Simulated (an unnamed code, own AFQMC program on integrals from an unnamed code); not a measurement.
**AlGeN (triplet): AFQMC on the coupled-cluster ladder at distance Al1–Ge2 = 2.405 Å, cc-pVDZ**

How near does AFQMC come to the top of the ladder for AlGeN (triplet)?

The runs use the unnamed code, Gaussian basis, and an in-house AFQMC program on its integrals; all values are calculated; cc-pVDZ, frozen cores.

Plan: PBE (unrestricted); r2SCAN (unrestricted); PBE0 (unrestricted); B3LYP (unrestricted); wB97M-V (unrestricted); B2PLYP (unrestricted); CCSD(T) on ROHF; CCSDT(Q) on ROHF; Phaseless AFQMC, CISD trial on ROHF; Phaseless AFQMC, single-determinant trial on ROHF; Free-projection AFQMC, CISD trial on ROHF; CCSD(T) on UHF; CCSDT(Q) on UHF; Phaseless AFQMC, CISD trial on UHF; Phaseless AFQMC, single-determinant trial on UHF; Free-projection AFQMC, CISD trial on UHF.

6 further runs of the same task are left out: 6 that didn't finish. Runs told in other sessions of the task aren't counted.

**1. What is computed**

The geometry derives from a PBE0/def2-TZVP stationary point (not a proven minimum). One bond is set to the value named and the two fragments are kept rigid. No spin-orbit coupling is included. The filled d shell of Ge may be among the frozen orbitals whatever the setting's name suggests.

3 atoms, charge 0, spin multiplicity 3.

Atoms are counted from 1 here; the program's logs count them from 0.

Bond lengths: Al1–Ge2 2.405 Å, Ge2–N3 1.785 Å. Angles: Al1–Ge2–N3 126.2°.

**2. PBE (unrestricted)**

in.yaml reads:

```yaml
crystal:
  periodic: [false, false, false]
  atoms:
    - {symbol: Al, position_ang: [0.000000, -0.232198, 1.958265]}
    - {symbol: Ge, position_ang: [0.000000, 0.264811, -0.394819]}
    - {symbol: N, position_ang: [0.000000, -0.926042, -1.724698]}
basis:
  gaussian: {orbitals: cc-pVDZ}
magnetization: {spin_polarized: true, initial_magnetization: 2}
hamiltonian: {xc: {name: PBE}}
output: {orbitals: {seedname: orbitals}}
```

The run is started by

```bash
dft run in.yaml --threads 1 --pin off --events-out ev --progress --plain --max-ram 1382MiB
```

Standard output:

```text
Functional definition: PBE
  name "PBE"
  cite "Perdew, Burke & Ernzerhof, Phys. Rev. Lett. 77, 3865 (1996) doi:10.1103/PhysRevLett.77.3865"
  parent pbe
  parameter kappa = 0.804
  parameter beta = 0.06672455060314922
  exchange = pbe_x(kappa = kappa, mu = beta*pi^2/3)
  correlation = pbe_c(beta = beta)
647 factors; integrals over basis functions are off by at most 5.2e-4 eV
mean field evaluation 1: about -64560.1917 eV, gradient 6.4e1 eV
mean field evaluation 2: about -64260.8123 eV, gradient 1.2e2 eV
mean field evaluation 4: about -64556.0734 eV, gradient 5.3e1 eV
mean field evaluation 8: about -64585.9479 eV, gradient 8.7e-1 eV
mean field evaluation 16: about -64585.9544 eV, gradient 1.8e-3 eV
mean field evaluation 32: about -64586.0001 eV, gradient 1.8e-1 eV
mean field evaluation 64: about -64585.0665 eV, gradient 8.2e0 eV
mean field evaluation 96: about -64585.9581 eV, gradient 1.0e-4 eV
mean field evaluation 128: about -64585.7842 eV, gradient 1.1e0 eV
mean field evaluation 160: about -64585.9386 eV, gradient 1.4e0 eV
mean field evaluation 192: about -64585.8819 eV, gradient 1.7e0 eV
mean field -64586.00221308 eV, -2373.4918033661 hartree, gradient 4.4e-6 eV, S^2 2.024619; 20 other end points of the search recorded, 0 dependent functions left out
reference -64586.00224218 eV, -2373.4918044354 hartree; 27, 25 occupied and 32, 34 virtual orbitals, 647 factors
Total energy: -64586.00224218 eV, -2373.4918044354 hartree
```

It took 11 s on 1 thread of Intel Xeon 6975P-C (Granite Rapids), shared host.

From the report: ⟨S²⟩ of the determinant 2.025 (pure triplet: 2.00).

**3. r2SCAN (unrestricted)**

Changes to in.yaml since step 2:

```diff
@@ -9,3 +9,2 @@
 magnetization: {spin_polarized: true, initial_magnetization: 2}
-hamiltonian: {xc: {name: PBE}}
-output: {orbitals: {seedname: orbitals}}
+hamiltonian: {xc: {name: r2SCAN}}
```

The command is unchanged.

Standard output, shortened:

```text
Functional definition: r2SCAN
  name "r2SCAN"
  cite "Furness, Kaplan, Ning, Perdew & Sun, J. Phys. Chem. Lett. 11, 8208 (2020) doi:10.1021/acs.jpclett.0c02405"
  cite "Furness, Kaplan, Ning, Perdew & Sun, J. Phys. Chem. Lett. 11, 9248 (2020) doi:10.1021/acs.jpclett.0c03077"
  parent r2scan
[...]
647 factors; integrals over basis functions are off by at most 5.2e-4 eV
[...]
mean field -64597.85828297 eV, -2373.9275058982 hartree, gradient 2.5e-6 eV, S^2 2.167884; 15 other end points of the search recorded, 0 dependent functions left out
reference -64597.85829433 eV, -2373.9275063155 hartree; 27, 25 occupied and 32, 34 virtual orbitals, 647 factors
Total energy: -64597.85829433 eV, -2373.9275063155 hartree
```

Run time: 37 s. Hardware: 1 thread of Intel Xeon 6975P-C (Granite Rapids), shared host.

From the report: ⟨S²⟩ of the determinant 2.168 (pure triplet: 2.00).

**4. PBE0 (unrestricted)**

Changes to in.yaml since step 3:

```diff
@@ -9,2 +9,3 @@
 magnetization: {spin_polarized: true, initial_magnetization: 2}
-hamiltonian: {xc: {name: r2SCAN}}
+hamiltonian: {xc: {name: PBE0}}
+output: {orbitals: {seedname: orbitals}}
```

The command is unchanged.

Standard output, shortened:

```text
Functional definition: PBE0
  name "PBE0"
  cite "Adamo & Barone, J. Chem. Phys. 110, 6158 (1999) doi:10.1063/1.478522"
  cite "Perdew, Burke & Ernzerhof, Phys. Rev. Lett. 77, 3865 (1996) doi:10.1103/PhysRevLett.77.3865"
  parent pbe
[...]
647 factors; integrals over basis functions are off by at most 5.2e-4 eV
[...]
mean field -64587.67160613 eV, -2373.5531524291 hartree, gradient 3.3e-6 eV, S^2 2.231141; 7 other end points of the search recorded, 0 dependent functions left out
reference -64587.67162832 eV, -2373.5531532447 hartree; 27, 25 occupied and 32, 34 virtual orbitals, 647 factors
Total energy: -64587.67162832 eV, -2373.5531532447 hartree
```

Run time: 12 s. Hardware: 1 thread of Intel Xeon 6975P-C (Granite Rapids), shared host.

From the report: ⟨S²⟩ of the determinant 2.231 (pure triplet: 2.00).

**5. B3LYP (unrestricted)**

Changes to in.yaml since step 4:

```diff
@@ -9,3 +9,2 @@
 magnetization: {spin_polarized: true, initial_magnetization: 2}
-hamiltonian: {xc: {name: PBE0}}
-output: {orbitals: {seedname: orbitals}}
+hamiltonian: {xc: {name: B3LYP}}
```

Launched as before.

Standard output, shortened:

```text
Functional definition: B3LYP
  name "B3LYP"
  cite "Stephens, Devlin, Chabalowski & Frisch, J. Phys. Chem. 98, 11623 (1994) doi:10.1021/j100096a001"
  cite "Becke, Phys. Rev. A 38, 3098 (1988) doi:10.1103/PhysRevA.38.3098"
  cite "Lee, Yang & Parr, Phys. Rev. B 37, 785 (1988) doi:10.1103/PhysRevB.37.785"
  cite "Vosko, Wilk & Nusair, Can. J. Phys. 58, 1200 (1980) doi:10.1139/p80-159"
[...]
647 factors; integrals over basis functions are off by at most 5.2e-4 eV
[...]
mean field -64601.41792924 eV, -2374.0583204859 hartree, gradient 8.6e-6 eV, S^2 2.111160; 17 other end points of the search recorded, 0 dependent functions left out
reference -64601.41812150 eV, -2374.0583275514 hartree; 27, 25 occupied and 32, 34 virtual orbitals, 647 factors
Total energy: -64601.41812150 eV, -2374.0583275514 hartree
```

It took 16 s on 1 thread of Intel Xeon 6975P-C (Granite Rapids), shared host.

From the report: ⟨S²⟩ of the determinant 2.111 (pure triplet: 2.00).

**6. wB97M-V (unrestricted)**

Changes to in.yaml since step 5:

```diff
@@ -9,2 +9,3 @@
 magnetization: {spin_polarized: true, initial_magnetization: 2}
-hamiltonian: {xc: {name: B3LYP}}
+hamiltonian: {xc: {name: wB97M-V}}
+output: {orbitals: {seedname: orbitals}}
```

The command is unchanged.

Standard output, shortened:

```text
Functional definition: wB97M-V
  name "wB97M-V"
  cite "Mardirossian & Head-Gordon, J. Chem. Phys. 144, 214110 (2016) doi:10.1063/1.4952647"
  cite "Becke, J. Chem. Phys. 107, 8554 (1997) doi:10.1063/1.475007"
  cite "Vydrov & Van Voorhis, J. Chem. Phys. 133, 244103 (2010) doi:10.1063/1.3521275"
  # Of w^i u^j: cxij and so on, Table III.
[...]
  gx(w, u) = 1 - cx + cx01*u + cx10*w
  gss(w, u) = css00 + css04*u^4 + css10*w + css20*w^2 + css43*w^4*u^3
  gos(w, u) = cos00 + cos10*w + (cos20 + cos21*u)*w^2 + (cos60 + cos61*u)*w^6
[...]
      + integral(e_c_pw_mod_opposite_spin*gos(b97_w_opposite, b97_u_opposite)) + vv10(b, c)
647 factors; integrals over basis functions are off by at most 5.2e-4 eV
176 factors; integrals over basis functions are off by at most 1.4e-5 eV
[...]
mean field -64595.58362740 eV, -2373.8439138479 hartree, gradient 3.8e-6 eV, S^2 2.213631; 4 other end points of the search recorded, 0 dependent functions left out
reference -64595.58365991 eV, -2373.8439150427 hartree; 27, 25 occupied and 32, 34 virtual orbitals, 647 factors
Total energy: -64595.58365991 eV, -2373.8439150427 hartree
```

Run time: 30 s. Hardware: 1 thread of Intel Xeon 6975P-C (Granite Rapids), shared host; peak memory 0.32 GiB.

From the report: ⟨S²⟩ of the determinant 2.214 (pure triplet: 2.00).

**7. B2PLYP (unrestricted)**

Changes to in.yaml since step 6:

```diff
@@ -9,3 +9,3 @@
 magnetization: {spin_polarized: true, initial_magnetization: 2}
-hamiltonian: {xc: {name: wB97M-V}}
-output: {orbitals: {seedname: orbitals}}
+hamiltonian: {xc: {name: B2PLYP}}
+correlation: {electrons: outside_noble_gas}
```

Same command.

Standard output, shortened:

```text
Functional definition: B2PLYP
  name "B2PLYP"
  cite "Grimme, J. Chem. Phys. 124, 034108 (2006) doi:10.1063/1.2148954"
  cite "Becke, Phys. Rev. A 38, 3098 (1988) doi:10.1103/PhysRevA.38.3098"
  cite "Lee, Yang & Parr, Phys. Rev. B 37, 785 (1988) doi:10.1103/PhysRevB.37.785"
[...]
647 factors; integrals over basis functions are off by at most 5.2e-4 eV
[...]
mean field -64581.39251390 eV, -2373.3224000459 hartree, gradient 2.3e-8 eV, S^2 2.556559; 12 other end points of the search recorded, 0 dependent functions left out
20 core orbitals not correlated: weight in the atoms' cores, before any rotation towards them, 0.997 or more for the frozen orbitals, at most 0.005 for the correlated occupied ones
reference -64581.39263646 eV, -2373.3224045498 hartree; 7, 5 occupied and 32, 34 virtual orbitals, 647 factors
second order -7.74625255 eV of doubles, -0.00000000 eV of singles
Total energy: -64583.48412465 eV, -2373.3992653231 hartree
```

It took 21 s on 1 thread of Intel Xeon 6975P-C (Granite Rapids), shared host.

From the report: ⟨S²⟩ of the determinant 2.557 (pure triplet: 2.00). The determinant of B2PLYP (⟨S²⟩ 2.56) is far from a pure spin state, so its energy mixes those of several spin states; that is harmless only where they are near-degenerate.

**8. CCSD(T) on ROHF**

Changes to in.yaml since step 7:

```diff
@@ -8,4 +8,3 @@
   gaussian: {orbitals: cc-pVDZ}
-magnetization: {spin_polarized: true, initial_magnetization: 2}
-hamiltonian: {xc: {name: B2PLYP}}
-correlation: {electrons: outside_noble_gas}
+magnetization: {spin_polarized: false, initial_magnetization: 2}
+correlation: {method: ccsd_t, electrons: outside_noble_gas, hamiltonian_folder: ham}
```

Same command.

Standard output, shortened:

```text
Functional definition: HF
  name "HF"
  cite "Fock, Z. Phys. 61, 126 (1930) doi:10.1007/BF01340294"
  parent pbe
[...]
647 factors; integrals over basis functions are off by at most 5.2e-4 eV
[...]
mean field -64533.13369194 eV, -2371.5489210498 hartree, gradient 1.5e-6 eV, S^2 2.000000; 25 other end points of the search recorded, 0 dependent functions left out
[...]
determinant -64533.13369194 eV, -2371.5489210498 hartree, with singles and doubles -64540.57472578 eV, -2371.8223739996 hartree
determinant -64532.95868389 eV, -2371.5424896226 hartree, with singles and doubles -64541.11254232 eV, -2371.8421383928 hartree
determinant -64532.94250430 eV, -2371.5418950335 hartree, with singles and doubles -64541.09066219 eV, -2371.8413343131 hartree
determinant -64532.78187811 eV, -2371.5359921300 hartree, with singles and doubles -64540.77240653 eV, -2371.8296386333 hartree
[...]
determinant -64531.88259183 eV, -2371.5029439686 hartree, with singles and doubles -64541.17477045 eV, -2371.8444252346 hartree
determinant -64531.58879331 eV, -2371.4921470721 hartree, with singles and doubles -64540.76994555 eV, -2371.8295481938 hartree
determinant -64531.58156652 eV, -2371.4918814927 hartree, with singles and doubles -64540.77130132 eV, -2371.8295980173 hartree
[...]
unrestricted determinant -64534.27463734 eV, -2371.5908500200 hartree, S^2 3.0084
20 core orbitals not correlated: weight in the atoms' cores, before any rotation towards them, 0.998 or more for the frozen orbitals, at most 0.003 for the correlated occupied ones
reference -64532.95868389 eV, -2371.5424896226 hartree; 7, 5 occupied and 32, 34 virtual orbitals, 647 factors
second order -7.06135020 eV of doubles, -0.14090504 eV of singles
cycle   1  -8.19189130 eV  change    6.8e-7 eV  update   7.1e-6
perturbative correction -0.49766100 eV, -0.0182887045 hartree
Total energy: -64541.64823620 eV, -2371.8618247799 hartree
```

It took 51 s on 1 thread of Intel Xeon 6975P-C (Granite Rapids), shared host.

From the report: correlation -8.6896 eV; T1 0.066; largest double amplitude 0.10.

This run also writes the integrals to the folder ham.

**9. CCSDT(Q) on ROHF**

Changes to in.yaml since step 8:

```diff
@@ -9,2 +9,2 @@
 magnetization: {spin_polarized: false, initial_magnetization: 2}
-correlation: {method: ccsd_t, electrons: outside_noble_gas, hamiltonian_folder: ham}
+correlation: {method: ccsdt_q, electrons: outside_noble_gas}
```

Same command.

Standard output, shortened:

```text
Functional definition: HF
  name "HF"
  cite "Fock, Z. Phys. 61, 126 (1930) doi:10.1007/BF01340294"
  parent pbe
[...]
1142 factors; integrals over basis functions are off by at most 1.5e-7 eV
[...]
mean field -64533.13386856 eV, -2371.5489275403 hartree, gradient 2.4e-6 eV, S^2 2.000000; 24 other end points of the search recorded, 0 dependent functions left out
[...]
determinant -64533.13386856 eV, -2371.5489275403 hartree, with singles and doubles -64540.57491331 eV, -2371.8223808914 hartree
determinant -64532.95884632 eV, -2371.5424955916 hartree, with singles and doubles -64541.11271903 eV, -2371.8421448868 hartree
determinant -64532.94267454 eV, -2371.5419012899 hartree, with singles and doubles -64541.09084279 eV, -2371.8413409500 hartree
determinant -64532.78205699 eV, -2371.5359987035 hartree, with singles and doubles -64540.77258413 eV, -2371.8296451599 hartree
[...]
determinant -64532.07714128 eV, -2371.5100935292 hartree, with singles and doubles -64540.91554985 eV, -2371.8348990530 hartree
determinant -64531.58897640 eV, -2371.4921538006 hartree, with singles and doubles -64540.77008463 eV, -2371.8295533048 hartree
determinant -64531.58174974 eV, -2371.4918882256 hartree, with singles and doubles -64540.77154798 eV, -2371.8296070821 hartree
unrestricted determinant -64534.27481705 eV, -2371.5908566239 hartree, S^2 3.0084
20 core orbitals not correlated: weight in the atoms' cores, before any rotation towards them, 0.998 or more for the frozen orbitals, at most 0.003 for the correlated occupied ones
reference -64532.95884632 eV, -2371.5424955916 hartree; 7, 5 occupied and 32, 34 virtual orbitals, 1142 factors
second order -7.06138662 eV of doubles, -0.14090504 eV of singles
cycle   1  -7.51999455 eV  change   -3.1e-1 eV  update   1.6e-1
[...]
cycle  58  -8.90273239 eV  change    2.1e-7 eV  update   5.0e-7
perturbative correction -0.16836314 eV, -0.0061872314 hartree
Total energy: -64542.02994185 eV, -2371.8758522037 hartree
```

It took 98 s on 1 thread of Intel Xeon 6975P-C (Granite Rapids), shared host; peak memory 0.62 GiB.

From the report: correlation -9.0711 eV; T1 0.076; largest double amplitude 0.44.

**10. Phaseless AFQMC, CISD trial on ROHF**

It reads the integrals that the CCSD(T) run on this determinant wrote.

The run is started by

```bash
afqmc ham --method phaseless --trial cisd --walkers 60 --populations 1 --least-time 40 --time-step 0.005 --steps-per-block 50 --equilibration-blocks 28 --max-blocks 300 --target-error 0.00042 --factor-cut 1e-05 --start spin_pure --seed 4050 --release-times 0.24,0.51,0.99,1.62,2.4 --release-step 0.03 --release-every 4 --taylor-order 6
```

Standard output:

```text
orbitals 39  electrons 7 5  factors 300 of 647
reference energy -2371.54248962 Eh
CCSD correlation -0.30104712 Eh in 29 cycles, weight of the determinant in the CISD state 0.7236
energy of the start -2371.843531 Eh
 block  time / (1/Eh)  mean weight  energy / Eh
     1     0.250  1.0007  -2371.837340
     2     0.500  1.0009  -2371.839661
     3     0.750  0.9972  -2371.841690
     4     1.000  0.9991  -2371.845841
     5     1.250  1.0018  -2371.842223
     6     1.500  1.0004  -2371.849650
     7     1.750  1.0024  -2371.846798
     8     2.000  0.9999  -2371.849412
     9     2.250  1.0021  -2371.856065
    10     2.500  0.9992  -2371.860484
    17     4.250  0.9994  -2371.850539
    25     6.250  0.9998  -2371.847908
    33     8.250  1.0001  -2371.854041
    41    10.250  0.9980  -2371.856351
    49    12.250  1.0007  -2371.858650
    57    14.250  0.9994  -2371.875536
    65    16.250  0.9997  -2371.853916
    73    18.250  0.9992  -2371.895868
    81    20.250  0.9999  -2371.863070
    89    22.250  1.0008  -2371.853397
    97    24.250  1.0022  -2371.836973
   105    26.250  0.9990  -2371.852257
   113    28.250  0.9995  -2371.835301
   121    30.250  0.9989  -2371.856521
   129    32.250  1.0006  -2371.852952
   137    34.250  0.9990  -2371.913484
   145    36.250  1.0009  -2371.879227
   153    38.250  1.0025  -2371.864337
   161    40.250  1.0001  -2371.850965
   169    42.250  1.0028  -2371.851292
   177    44.250  0.9985  -2371.859108
   185    46.250  0.9985  -2371.842284
   193    48.250  0.9987  -2371.870591
   201    50.250  0.9989  -2371.863969
   209    52.250  1.0015  -2371.855098
   217    54.250  0.9994  -2371.849160
   225    56.250  1.0008  -2371.847860
   233    58.250  1.0013  -2371.861720
   241    60.250  0.9995  -2371.871661
   249    62.250  0.9991  -2371.864423
   257    64.250  1.0008  -2371.853186
   265    66.250  1.0006  -2371.859686
   273    68.250  1.0002  -2371.848668
   281    70.250  0.9981  -2371.847013
   289    72.250  1.0003  -2371.844786
   297    74.250  0.9998  -2371.858353
   305    76.250  1.0000  -2371.855784
   313    78.250  0.9995  -2371.888117
   321    80.250  1.0024  -2371.857804
blocks merged  error / Eh  count
     1  0.000676  300
     2  0.000825  150
     4  0.000914  75
     8  0.001099  37
    16  0.001202  18
    32  0.001259  9
released: time / (1/Eh)  energy / Eh  error  mean overlap
  0.24  -2371.860813  0.001849  1.0020
  0.51  -2371.861484  0.001647  1.0192
  0.99  -2371.866384  0.001785  1.0058
  1.62  -2371.866321  0.001731  0.9856
  2.40  -2371.864781  0.003190  1.0225
energy -2371.860462 +/- 0.001202 Eh
```

Hardware: 1 thread of Intel Xeon 6975P-C (Granite Rapids), shared host.

Energy -64541.6112 ± 0.0327 eV. Caveats: constraint bias not in the error; error above the target.

**11. Phaseless AFQMC, single-determinant trial on ROHF**

It reads the integrals that the CCSD(T) run on this determinant wrote.

The run is started by

```bash
afqmc ham --method phaseless --trial hf --walkers 120 --populations 1 --least-time 40 --time-step 0.005 --steps-per-block 20 --equilibration-blocks 112 --max-blocks 600 --target-error 0.00126 --factor-cut 1e-05 --start spin_pure --seed 7609 --taylor-order 6
```

Standard output:

```text
orbitals 39  electrons 7 5  factors 300 of 647
reference energy -2371.54248962 Eh
CCSD correlation -0.30104712 Eh in 29 cycles, weight of the determinant in the CISD state 0.7236
energy of the start -2371.542510 Eh
 block  time / (1/Eh)  mean weight  energy / Eh
     1     0.100  1.0023  -2371.597192
     2     0.200  1.0010  -2371.628787
     3     0.300  1.0002  -2371.667851
     4     0.400  1.0037  -2371.710866
     5     0.500  1.0014  -2371.712457
     6     0.600  1.0018  -2371.726071
     7     0.700  1.0015  -2371.743911
     8     0.800  1.0007  -2371.760930
     9     0.900  1.0024  -2371.765499
    10     1.000  0.9995  -2371.785359
    18     1.800  1.0004  -2371.837354
    35     3.500  1.0003  -2371.842139
    52     5.200  0.9985  -2371.825585
    69     6.900  1.0014  -2371.856188
    86     8.600  1.0002  -2371.827704
   103    10.300  1.0004  -2371.850486
   120    12.000  1.0017  -2371.876023
   137    13.700  1.0001  -2371.827319
   154    15.400  0.9999  -2371.833794
   171    17.100  0.9912  -2371.868481
   188    18.800  1.0007  -2371.810680
   205    20.500  1.0011  -2371.881574
   222    22.200  0.9982  -2371.869065
   239    23.900  0.9984  -2371.826860
   256    25.600  1.0005  -2371.878767
   273    27.300  1.0013  -2371.802731
   290    29.000  0.9994  -2371.830868
   307    30.700  0.9994  -2371.900719
   324    32.400  1.0020  -2371.905986
   341    34.100  1.0014  -2371.838611
   358    35.800  1.0018  -2371.864228
   375    37.500  0.9997  -2371.827349
   392    39.200  1.0004  -2371.844653
   409    40.900  0.9996  -2371.853603
   426    42.600  1.0001  -2371.857024
   443    44.300  1.0017  -2371.867914
   460    46.000  0.9989  -2371.843938
   477    47.700  1.0000  -2371.848104
   494    49.400  0.9989  -2371.853653
   511    51.100  0.9990  -2371.846938
   528    52.800  1.0007  -2371.851831
   545    54.500  0.9997  -2371.875693
   562    56.200  0.9988  -2371.811369
   579    57.900  1.0009  -2371.871104
   596    59.600  0.9993  -2371.828202
   613    61.300  1.0014  -2371.805575
   630    63.000  1.0006  -2371.867889
   647    64.700  1.0002  -2371.810505
   664    66.400  1.0021  -2371.858657
   681    68.100  1.0001  -2371.835004
   698    69.800  0.9990  -2371.805696
blocks merged  error / Eh  count
     1  0.001043  600
     2  0.001386  300
     4  0.001795  150
     8  0.002243  75
    16  0.002448  37
    32  0.002575  18
    64  0.002373  9
energy -2371.847050 +/- 0.002575 Eh
```

Hardware: 1 thread of Intel Xeon 6975P-C (Granite Rapids), shared host.

Energy -64541.2462 ± 0.0701 eV. Caveats: constraint bias not in the error; error above the target.

(Part 1 of 2 ends here.)
